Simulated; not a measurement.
# InP3: a P vacancy

Aim: put a P vacancy into a supercell of InP3 (R-3m host), relax it, and see where its spin, its levels and any extra charge sit.

Program: an electronic-structure code. Level of theory: DFT PBE, scalar-relativistic, plane waves, PAW. These are calculated values, not measurements.

**1. Starting point**

Symmetry: R-3m, No. 166, trigonal system. Conventional cell: a = 7.449 Å, b = 7.449 Å, c = 9.885 Å, α = 90.00°, β = 90.00°, γ = 120.00°. Around In (site symmetry 3m) lie 6 P at 2.64 to 2.90 Å. Around P (site symmetry m) lie 2 P at 2.20 Å and 2 In at 2.64 to 2.90 Å.

Structure file:

```cif
data_structure
_symmetry_space_group_name_H-M 'R-3m:H'
_symmetry_Int_Tables_number 166
_cell_length_a 7.4490
_cell_length_b 7.4490
_cell_length_c 9.8850
_cell_angle_alpha 90.000
_cell_angle_beta 90.000
_cell_angle_gamma 120.000
_cell_volume 475.01
loop_
_atom_site_label
_atom_site_type_symbol
_atom_site_symmetry_multiplicity
_atom_site_Wyckoff_symbol
_atom_site_fract_x
_atom_site_fract_y
_atom_site_fract_z
_atom_site_occupancy
In1 In 6 c 0.33333 0.66667 0.94217 1
P1 P 18 h 0.51830 0.48170 0.27800 1
```

The runs take a perfect supercell of 64 atoms; the defect goes to fractional position (0.398, 0.121, 0.398).

**2. The perfect supercell**

The input, input.yaml:

```yaml
crystal:
  lattice:
    - [7.449, 4.300682, 6.59]
    - [-7.449, 4.300682, 6.59]
    - [0.0, -8.601364, 6.59]
  atoms:
    - { symbol: In, position: [0.13775, 0.13775, 0.13775] }
    - { symbol: In, position: [0.13775, 0.13775, 0.63775] }
    - { symbol: In, position: [0.13775, 0.63775, 0.13775] }
    - { symbol: In, position: [0.13775, 0.63775, 0.63775] }
    - { symbol: In, position: [0.63775, 0.13775, 0.13775] }
    - { symbol: In, position: [0.63775, 0.13775, 0.63775] }
    - { symbol: In, position: [0.63775, 0.63775, 0.13775] }
    - { symbol: In, position: [0.63775, 0.63775, 0.63775] }
    - { symbol: In, position: [0.36225, 0.36225, 0.36225] }
    - { symbol: In, position: [0.36225, 0.36225, 0.86225] }
    - { symbol: In, position: [0.36225, 0.86225, 0.36225] }
    - { symbol: In, position: [0.36225, 0.86225, 0.86225] }
    - { symbol: In, position: [0.86225, 0.36225, 0.36225] }
    - { symbol: In, position: [0.86225, 0.36225, 0.86225] }
    - { symbol: In, position: [0.86225, 0.86225, 0.36225] }
    - { symbol: In, position: [0.86225, 0.86225, 0.86225] }
    - { symbol: P, position: [0.39815, 0.1207, 0.39815] }
    - { symbol: P, position: [0.39815, 0.1207, 0.89815] }
    - { symbol: P, position: [0.39815, 0.6207, 0.39815] }
    - { symbol: P, position: [0.39815, 0.6207, 0.89815] }
    - { symbol: P, position: [0.89815, 0.1207, 0.39815] }
    - { symbol: P, position: [0.89815, 0.1207, 0.89815] }
    - { symbol: P, position: [0.89815, 0.6207, 0.39815] }
    - { symbol: P, position: [0.89815, 0.6207, 0.89815] }
    - { symbol: P, position: [0.39815, 0.39815, 0.1207] }
    - { symbol: P, position: [0.39815, 0.39815, 0.6207] }
    - { symbol: P, position: [0.39815, 0.89815, 0.1207] }
    - { symbol: P, position: [0.39815, 0.89815, 0.6207] }
    - { symbol: P, position: [0.89815, 0.39815, 0.1207] }
    - { symbol: P, position: [0.89815, 0.39815, 0.6207] }
    - { symbol: P, position: [0.89815, 0.89815, 0.1207] }
    - { symbol: P, position: [0.89815, 0.89815, 0.6207] }
    - { symbol: P, position: [0.1207, 0.39815, 0.39815] }
    - { symbol: P, position: [0.1207, 0.39815, 0.89815] }
    - { symbol: P, position: [0.1207, 0.89815, 0.39815] }
    - { symbol: P, position: [0.1207, 0.89815, 0.89815] }
    - { symbol: P, position: [0.6207, 0.39815, 0.39815] }
    - { symbol: P, position: [0.6207, 0.39815, 0.89815] }
    - { symbol: P, position: [0.6207, 0.89815, 0.39815] }
    - { symbol: P, position: [0.6207, 0.89815, 0.89815] }
    - { symbol: P, position: [0.10185, 0.3793, 0.10185] }
    - { symbol: P, position: [0.10185, 0.3793, 0.60185] }
    - { symbol: P, position: [0.10185, 0.8793, 0.10185] }
    - { symbol: P, position: [0.10185, 0.8793, 0.60185] }
    - { symbol: P, position: [0.60185, 0.3793, 0.10185] }
    - { symbol: P, position: [0.60185, 0.3793, 0.60185] }
    - { symbol: P, position: [0.60185, 0.8793, 0.10185] }
    - { symbol: P, position: [0.60185, 0.8793, 0.60185] }
    - { symbol: P, position: [0.3793, 0.10185, 0.10185] }
    - { symbol: P, position: [0.3793, 0.10185, 0.60185] }
    - { symbol: P, position: [0.3793, 0.60185, 0.10185] }
    - { symbol: P, position: [0.3793, 0.60185, 0.60185] }
    - { symbol: P, position: [0.8793, 0.10185, 0.10185] }
    - { symbol: P, position: [0.8793, 0.10185, 0.60185] }
    - { symbol: P, position: [0.8793, 0.60185, 0.10185] }
    - { symbol: P, position: [0.8793, 0.60185, 0.60185] }
    - { symbol: P, position: [0.10185, 0.10185, 0.3793] }
    - { symbol: P, position: [0.10185, 0.10185, 0.8793] }
    - { symbol: P, position: [0.10185, 0.60185, 0.3793] }
    - { symbol: P, position: [0.10185, 0.60185, 0.8793] }
    - { symbol: P, position: [0.60185, 0.10185, 0.3793] }
    - { symbol: P, position: [0.60185, 0.10185, 0.8793] }
    - { symbol: P, position: [0.60185, 0.60185, 0.3793] }
    - { symbol: P, position: [0.60185, 0.60185, 0.8793] }
basis:
  ecutwfc: 420
  fft_grid_basis: typed
kpoints:
  mp_grid: { grid: [3, 3, 3] }
hamiltonian:
  xc: pbe
  pseudopotentials: { kind: paw }
scf:
  occupations: { method: gaussian, width: 0.05 }
output:
  forces: true
  stress: false
  eigenvalues: true
  bader: false
  write_density: true
  volumetric_format: npy
```

Started as:

```
dft run input.yaml --threads 8 --pin off --max-ram 16384MiB --backend cpu --events-out ev --progress --plain --runs-dir out
```

The program printed, cut to the lines that bear on the results:

```text
Warning: RAYON_NUM_THREADS=8 ignored (pool sized by the plan → 8); use --threads N
[...]
Pseudopotentials: kind: paw
Pseudopotential: In, paw, valence charge 13, recommended cutoff 420 eV (normal), In.paw
Pseudopotential: P, paw, valence charge 5, recommended cutoff 420 eV (normal), P.paw
Functional definition: PBE
[...]
Crystal: 64 atoms, lattice volume = 1266.695 Å³
Basis set: ecut = 420 eV, 24701 PW (Γ), exchange–correlation on 150×150×150 points (8 copies of the dense FFT grid, shifted against one another)
Bands: 288, of which v1, the nominal top of the filled ones, is band 224 counted from 1 (223 counted from 0)
Symmetry: 96 space group operations
[...]
SCF converged after 7 iterations
Free energy (F): -125843.130270 eV
[...]
E sigma→0 (E₀):  -125843.125340 eV
Entropy (-TS):   -0.009859 eV (-0.154 meV/atom)
Fermi energy:    8.440730 eV
[...]
--- Forces (eV/Å), atoms counted from 1 ---
  atom   1  In    -0.00000000     0.00000000    -0.12320605
  atom   2  In    -0.00000000     0.00000000    -0.12320605
  atom   3  In    -0.00000000     0.00000000    -0.12320605
  atom   4  In    -0.00000000     0.00000000    -0.12320605
  atom   5  In    -0.00000000     0.00000000    -0.12320605
  atom   6  In    -0.00000000     0.00000000    -0.12320605
  atom   7  In    -0.00000000     0.00000000    -0.12320605
  atom   8  In    -0.00000000     0.00000000    -0.12320605
[...]
--- Band table (eV; the first three rows and the last of 6) ---
[...]
```

Wall time 18 s (8 threads of Intel Xeon Platinum 8259CL at 2.50GHz (Skylake/Cascade Lake), shared host); peak memory 10 GiB.

**3. Relaxing the defect cell**

Atoms within 3.2 Å of the site are nudged at random by about 0.03 Å, and the nearest get small starting moments, so that symmetry and spin can break.

Edit input.yaml of step 2 so:

```diff
@@ -14,5 +14,5 @@
     - { symbol: In, position: [0.63775, 0.63775, 0.63775] }
-    - { symbol: In, position: [0.36225, 0.36225, 0.36225] }
+    - { symbol: In, position: [0.3605046589, 0.3631738628, 0.3640201384], spin: 0.5 }
     - { symbol: In, position: [0.36225, 0.36225, 0.86225] }
-    - { symbol: In, position: [0.36225, 0.86225, 0.36225] }
+    - { symbol: In, position: [0.3587772043, 0.8597367679, 0.3631691664], spin: 0.5 }
     - { symbol: In, position: [0.36225, 0.86225, 0.86225] }
@@ -22,3 +22,2 @@
     - { symbol: In, position: [0.86225, 0.86225, 0.86225] }
-    - { symbol: P, position: [0.39815, 0.1207, 0.39815] }
     - { symbol: P, position: [0.39815, 0.1207, 0.89815] }
@@ -55,3 +54,3 @@
     - { symbol: P, position: [0.3793, 0.10185, 0.10185] }
-    - { symbol: P, position: [0.3793, 0.10185, 0.60185] }
+    - { symbol: P, position: [0.3774176404, 0.1011005031, 0.60481163], spin: 0.5 }
     - { symbol: P, position: [0.3793, 0.60185, 0.10185] }
@@ -66,3 +65,3 @@
     - { symbol: P, position: [0.10185, 0.60185, 0.8793] }
-    - { symbol: P, position: [0.60185, 0.10185, 0.3793] }
+    - { symbol: P, position: [0.6035638381, 0.1007588043, 0.378304128], spin: 0.5 }
     - { symbol: P, position: [0.60185, 0.10185, 0.8793] }
@@ -70,2 +69,4 @@
     - { symbol: P, position: [0.60185, 0.60185, 0.8793] }
+magnetization:
+  spin_polarized: true
 basis:
@@ -83,5 +84,10 @@
   stress: false
-  eigenvalues: true
+  eigenvalues: false
   bader: false
-  write_density: true
+  write_density: false
   volumetric_format: npy
+  populations: true
+relax:
+  adjacent_minimum: "off"
+  max_steps: 30
+  f_tol: 0.05
```

Started as:

```
dft run input.yaml --threads 8 --pin off --max-ram 16384MiB --backend cpu --events-out ev --progress --plain --runs-dir out
```

The program printed, cut to the lines that bear on the results:

```text
settings of this run that can trade accuracy for cost: output.eigenvalues: false. Do not mix this run's numbers with those of runs without the same settings; the input reference describes each key
Warning: RAYON_NUM_THREADS=8 ignored (pool sized by the plan → 8); use --threads N
[...]
[... 4 set-up lines as earlier in the session ...]
[...]
Crystal: 63 atoms, lattice volume = 1266.695 Å³
[...]
WARN: the starting moments were not kept: the SCF closed with an absolute magnetisation of 1.7e-3 μB, where they sum to 2 μB in size (4 sites). That is at most 0.1 of that sum. Measured as dr2_m measures the in/out step, that magnetisation stands 6.0e-8 eV from none, at or under the [...]
    50      P      4.9932    -0.0000
    51      P      4.9834     0.0000
    52      P      4.9908    -0.0000
    53      P      4.9841     0.0000
    54      P      4.9850     0.0000
    55      P      4.9815    -0.0000
    56      P      4.9834     0.0000
    57      P      4.9889     0.0000
    58      P      4.9841     0.0000
    59      P      5.0390    -0.0000
    60      P      4.9908    -0.0000
    61      P      4.9933    -0.0000
    62      P      4.9851     0.0000
  spilling = 0.007108 (of n_electrons = 443.000000)
settings of this run that can trade accuracy for cost: output.eigenvalues: false. Do not mix this run's numbers with those of runs without the same settings; the input reference describes each key
```

Run time: 16 min. Hardware: 8 threads of Intel Xeon Platinum 8259CL at 2.50GHz (Skylake/Cascade Lake), shared host; peak memory 14 GiB.

```csv
step,energy from step 1 (eV),largest force component (eV/Å)
1,0.000,0.839
2,-0.327,0.299
3,-0.434,0.208
4,-0.490,0.213
5,-0.507,0.048
6,-0.507,0.048
```

(Continued in part 2 of 3.)
